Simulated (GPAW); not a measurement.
# ZrTiB4 (P6/mmm) in GPAW: reference runs

How does ZrTiB4 come out in PBEsol? The cell is run as given and disturbed.

Everything below comes from runs of GPAW 26.7.0. Logs are shortened: lines on timing, memory, paths and dates and some standing lists are left out, and cuts for length are marked. The log counts tension as positive stress, the text compression.

## 1. Starting point

Symmetry: P6/mmm, No. 191, hexagonal system. Conventional cell: a = 3.097 Å, b = 3.097 Å, c = 6.795 Å, α = 90.00°, β = 90.00°, γ = 120.00°. Zr (site symmetry 6/mmm) is surrounded by 12 B at 2.54 Å. Ti (site symmetry 6/mmm) has 12 B at 2.39 Å as nearest neighbours. B (site symmetry 3m) is surrounded by 3 B at 1.79 Å.

The cell comes from a database or a generator and needn't be the stable form of this composition.

## 2. Single point, PBEsol

Input file run.py:

```python
from ase import Atoms
from ase.dft.bandgap import bandgap
from ase.io import write
from ase.units import Bohr, GPa
from gpaw import GPAW, PW, setup_paths
from gpaw.elf import elf_from_dft_calculation

setup_paths.insert(0, '.')

atoms = Atoms(['Zr', 'Ti', 'B', 'B', 'B', 'B'],
              cell=[[3.0971246907, 0.0, 0.0],
                    [-1.5485623453, 2.6821886608, 0.0],
                    [0.0, 0.0, 6.79450025]],
              scaled_positions=[[0.0, 0.0, 0.5],
                                [0.0, 0.0, 0.0],
                                [0.6666666667, 0.3333333333, 0.23357059],
                                [0.6666666667, 0.3333333333, 0.76642941],
                                [0.3333333333, 0.6666666667, 0.23357059],
                                [0.3333333333, 0.6666666667, 0.76642941]],
              pbc=True)

calc = GPAW(mode=PW(800),
            xc='PBEsol',
            kpts={'size': (10, 10, 4), 'gamma': True},
            occupations={'name': 'fermi-dirac', 'width': 0.05},
            nbands=36,
            convergence={'density': 1e-05, 'energy': 1e-05},
            maxiter=150,
            txt='gpaw.txt')
atoms.calc = calc
energy = atoms.get_potential_energy()
forces = atoms.get_forces()
stress = atoms.get_stress()
calc.write('gs.gpw')
write('result.traj', atoms)
print(f'Energy: {energy:.6f} eV')
print('Forces (eV/A):')
print(forces.round(4))
print('Stress (GPa):', (stress / GPa).round(3))
print('Fermi level:', round(calc.get_fermi_level(), 4), 'eV')
print(f'Gap: {bandgap(calc)[0]:.4f} eV, direct: {bandgap(calc, direct=True)[0]:.4f} eV')

# fields on the real-space grid
write('density.cube', atoms, data=calc.get_pseudo_density() * Bohr**3)
write('potential.cube', atoms, data=calc.get_electrostatic_potential())
write('elf.cube', atoms, data=elf_from_dft_calculation(calc).data)
```

Potentials or basis: PAW data sets generated in the run's folder for this functional, pw.

Run with:

```console
$ gpaw-setup -f PBEsol B Ti Zr
$ OMP_NUM_THREADS=1 python run.py
```

gpaw.txt:

```text
__  _  _
 | _ |_)|_||  |
 |__||  | ||/\| - 26.7.0

Input parameters:
  mode=PW(ecut=800.0),
  convergence={'density': 1e-05, 'energy': 1e-05},
  kpts=MonkhorstPack(size=(10, 10, 4), gamma=True),
  maxiter=150,
  nbands=36,
  occupations=Occupations(name='fermi-dirac', width=0.05),
  xc=XC(name='PBEsol')

Diagonalizing LCAO Hamiltonian
Converting LCAO to pw mode

         B  B

       Zr
         B
            B

       Ti

Atoms  # Å, Bohr magnetons
|   | symbol |         x |        y |        z |    initial magnetic moments |
|---|--------|-----------|----------|----------|-----------------------------|
| 0 |     Zr |  0.000000 | 0.000000 | 3.397250 | ( 0.0000,  0.0000,  0.0000) |
| 1 |     Ti |  0.000000 | 0.000000 | 0.000000 | ( 0.0000,  0.0000,  0.0000) |
| 2 |      B |  1.548562 | 0.894063 | 1.586995 | ( 0.0000,  0.0000,  0.0000) |
| 3 |      B |  1.548562 | 0.894063 | 5.207505 | ( 0.0000,  0.0000,  0.0000) |
| 4 |      B | -0.000000 | 1.788126 | 1.586995 | ( 0.0000,  0.0000,  0.0000) |
| 5 |      B | -0.000000 | 1.788126 | 5.207505 | ( 0.0000,  0.0000,  0.0000) |

Unit cell  # Å
| periodic |         x |        y |        z |  lengths |     angles |
|----------|-----------|----------|----------|----------|------------|
|      yes |  3.097125 | 0.000000 | 0.000000 | 3.097125 |  90.000000 |
|      yes | -1.548562 | 2.682189 | 0.000000 | 3.097125 |  90.000000 |
|      yes |  0.000000 | 0.000000 | 6.794500 | 6.794500 | 120.000000 |

Number of symmetries: 24
Symmetry operations  # r_c * U_cc + t_c -> r_c
|    | kind |            matrix            |
|----|------|------------------------------|
|  0 |  σ   |  1, 1, 0,  0,-1, 0,  0, 0, 1 |
|  1 |  C2  |  1, 1, 0,  0,-1, 0,  0, 0,-1 |
|  2 |  C6  |  1, 1, 0, -1, 0, 0,  0, 0, 1 |
|  3 |  S6  |  1, 1, 0, -1, 0, 0,  0, 0,-1 |
|  4 |  E   |  1, 0, 0,  0, 1, 0,  0, 0, 1 |
|  5 |  σ   |  1, 0, 0,  0, 1, 0,  0, 0,-1 |
|  6 |  σ   |  1, 0, 0, -1,-1, 0,  0, 0, 1 |
|  7 |  C2  |  1, 0, 0, -1,-1, 0,  0, 0,-1 |
|  8 |  σ   |  0, 1, 0,  1, 0, 0,  0, 0, 1 |
|  9 |  C2  |  0, 1, 0,  1, 0, 0,  0, 0,-1 |
| 10 |  C3  |  0, 1, 0, -1,-1, 0,  0, 0, 1 |
| 11 |  S3  |  0, 1, 0, -1,-1, 0,  0, 0,-1 |
| 12 |  C6  |  0,-1, 0,  1, 1, 0,  0, 0, 1 |
| 13 |  S6  |  0,-1, 0,  1, 1, 0,  0, 0,-1 |
| 14 |  σ   |  0,-1, 0, -1, 0, 0,  0, 0, 1 |
| 15 |  C2  |  0,-1, 0, -1, 0, 0,  0, 0,-1 |
| 16 |  σ   | -1, 0, 0,  1, 1, 0,  0, 0, 1 |
| 17 |  C2  | -1, 0, 0,  1, 1, 0,  0, 0,-1 |
| 18 |  C2  | -1, 0, 0,  0,-1, 0,  0, 0, 1 |
| 19 |  i   | -1, 0, 0,  0,-1, 0,  0, 0,-1 |
| 20 |  C3  | -1,-1, 0,  1, 0, 0,  0, 0, 1 |
| 21 |  S3  | -1,-1, 0,  1, 0, 0,  0, 0,-1 |
| 22 |  σ   | -1,-1, 0,  0, 1, 0,  0, 0, 1 |
| 23 |  C2  | -1,-1, 0,  0, 1, 0,  0, 0,-1 |

BZ-sampling:
  Number of BZ points: 400
  Number of IBZ points: 42

  Monkhorst-Pack size: [10, 10, 4]
  Monkhorst-Pack shift: [0.05, 0.05, 0.125]

K-points  # in reciprocal-cell coordinates
|     |                                coordinates |     weight |
|-----|--------------------------------------------|------------|
|   0 | (  0.00000000,   0.00000000,   0.00000000) | 0.00250000 |
|   1 | (  0.00000000,   0.00000000,   0.25000000) | 0.00500000 |
|   2 | (  0.00000000,   0.00000000,   0.50000000) | 0.00250000 |
|   3 | (  0.10000000,   0.00000000,   0.00000000) | 0.01500000 |
|   4 | (  0.10000000,   0.00000000,   0.25000000) | 0.03000000 |
|   5 | (  0.10000000,   0.00000000,   0.50000000) | 0.01500000 |
|   6 | (  0.20000000,  -0.10000000,   0.00000000) | 0.01500000 |
|   7 | (  0.20000000,  -0.10000000,   0.25000000) | 0.03000000 |
|   8 | (  0.20000000,  -0.10000000,   0.50000000) | 0.01500000 |
|   9 | (  0.20000000,   0.00000000,   0.00000000) | 0.01500000 |
[... 76 lines left out ...]

  B:
    name:    Boron
    Z:       5.0
    valence: 3
    core:    2
    charge:  0.0  # [|e|]
    compensation charges:
      type: gauss
      rc: 0.20  # [Å]
      lmax: 2
    cutoffs:
      filter: 1.14  # [Å]
      core: 1.42  # [Å]
    projectors
    | kind |    occ | energy [eV] | rcut [Å] |
    |------|--------|-------------|----------|
    |   2s |  2.000 |      -9.361 |    0.635 |
    |   2p |  1.000 |      -3.555 |    0.635 |
    |    s |        |      17.850 |    0.635 |
    |    p |        |      23.657 |    0.635 |
    |    d |        |       0.000 |    0.635 |

    Using partial waves for B as LCAO basis

Reference energy: -123699.027911  # eV

eigensolver:
  PPCG
  Converge bands: occupied
  niter=2

density mixing:
  MSR1-Mixer
  Pratt-step length: 0.05
  Maximum mixing coefficient: 0.75
  Old densities: 10
  SVD Regularization: 0.005
  Good broyden scale: 1.0
  Trust region scale: 1.0
  Backstep threshold: 4.0
  History deletion threshold: 6.0
  Fourier metric: weight=20.0, sigma=0.015

occupation numbers:
  Fermi-Dirac:
    width: 0.0500  # eV

poisson solver:
  ecut: 6400.0  # eV

xc functional:
  name: PBEsol with 2 nearest neighbor stencil

convergence criteria:
- Maximum integral of absolute [dens]ity change: 1e-05 electrons / valence electron
- Maximum [total energy] change in last 3 cyles: 1e-05 eV / valence electron
- Maximum integral of absolute [eigenst]ate change: 4e-08 eV^2 / valence electron
maximum number of iterations: 150

SCF iterations
|iter     | |      energy | eigst |  dens |
|---------|-|-------------|-------|-------|
|iter:   1| |  -52.887624 | +0.28 |       |
|iter:   2| |  -52.046445 | -1.74 | -0.97 |
|iter:   3| |  -50.255448 | -0.95 | -1.03 |
|iter:   4| |  -50.567928 | -1.73 | -1.50 |
|iter:   5| |  -50.042529 | -2.29 | -1.37 |
|iter:   6| |  -50.051188 | -3.20 | -1.96 |
|iter:   7| |  -50.051458 | -3.66 | -2.46 |
|iter:   8| |  -50.051349c| -5.19 | -3.06 |
|iter:   9| |  -50.051352c| -6.62 | -3.92 |
|iter:  10| |  -50.051353c| -7.84c| -4.38 |
|iter:  11| |  -50.051353c| -8.32c| -5.09c|

Converged in 11 steps
Energy contributions relative to reference atoms: (reference = -123699.027911)

Energy contributions:
  Kinetic:          36.041282
  Coulomb:         -33.579762
  Zero:              0.443798
  External:          0.000000
  Xc:              -52.951883
  Entropy:          -0.009575
  Spinorbit:         0.000000
  ----------------------------
  Free energy:     -50.056140
  Extrapolated:    -50.051353

dipole moment: (-10.595041, -18.351149, -21.700026)  # |e|*Ang

Fermi level: 11.539
Eigenvalues  # (at kpt = [0.000, 0.000, 0.000])
| band index |      eig [eV] | occ [0-2] |
|------------|---------------|-----------|
|          0 |       -45.155 |     2.000 |
|        ... |               |           |
|          9 |         0.557 |     2.000 |
|         10 |         4.371 |     2.000 |
|         11 |         9.045 |     2.000 |
|         12 |         9.045 |     2.000 |
|         13 |         9.178 |     2.000 |
|         14 |         9.327 |     2.000 |
[... 8 lines left out ...]
|         23 |        14.467 |     0.000 |
|         24 |        15.475 |     0.000 |
|        ... |               |           |
|         35 |        26.582 |     0.000 |

No gap
No difference between direct/indirect transitions

Forces  # eV/Ang
|        x |        y |        z |
|----------|----------|----------|
|  0.00000 |  0.00000 |  0.00000 |  # Zr   0
|  0.00000 | -0.00000 |  0.00000 |  # Ti   1
|  0.00000 |  0.00000 |  0.06059 |  # B    2
|  0.00000 |  0.00000 | -0.06059 |  # B    3
| -0.00000 | -0.00000 |  0.06059 |  # B    4
| -0.00000 | -0.00000 | -0.06059 |  # B    5

Stress tensor  # eV/Ang^3
|         x |         y |        z |
|-----------|-----------|----------|
|  0.026865 | -0.000000 | 0.000000 |
| -0.000000 |  0.026865 | 0.000000 |
|  0.000000 |  0.000000 | 0.040029 |

# Writing to gs.gpw (mode='')
```

stdout:

```text
Energy: -50.051353 eV
Forces (eV/A):
[[ 0.      0.      0.    ]
 [ 0.     -0.      0.    ]
 [ 0.      0.      0.0606]
 [ 0.      0.     -0.0606]
 [-0.     -0.      0.0606]
 [-0.     -0.     -0.0606]]
Stress (GPa): [ 4.304  4.304  6.413  0.     0.    -0.   ]
Fermi level: 11.539 eV
Gap: 0.0000 eV, direct: 0.0000 eV
```

Wall time 88 s (1 thread of Arm Neoverse V2, shared host); peak memory 0.27 GiB.

What came out:

- Free energy: -50.0561 eV
- Pressure: -5.0 GPa
- Largest force: 0.061 eV/Å
- Band gap on the k mesh: none (metal or under the smearing width)

Forces on the atoms (eV/Å):
```
Zr   0.000  0.000  0.000
Ti   0.000  0.000  0.000
B    0.000  0.000  0.061
B    0.000  0.000 -0.061
B    0.000  0.000  0.061
B    0.000  0.000 -0.061
```

(Part 1 of 2 ends here.)
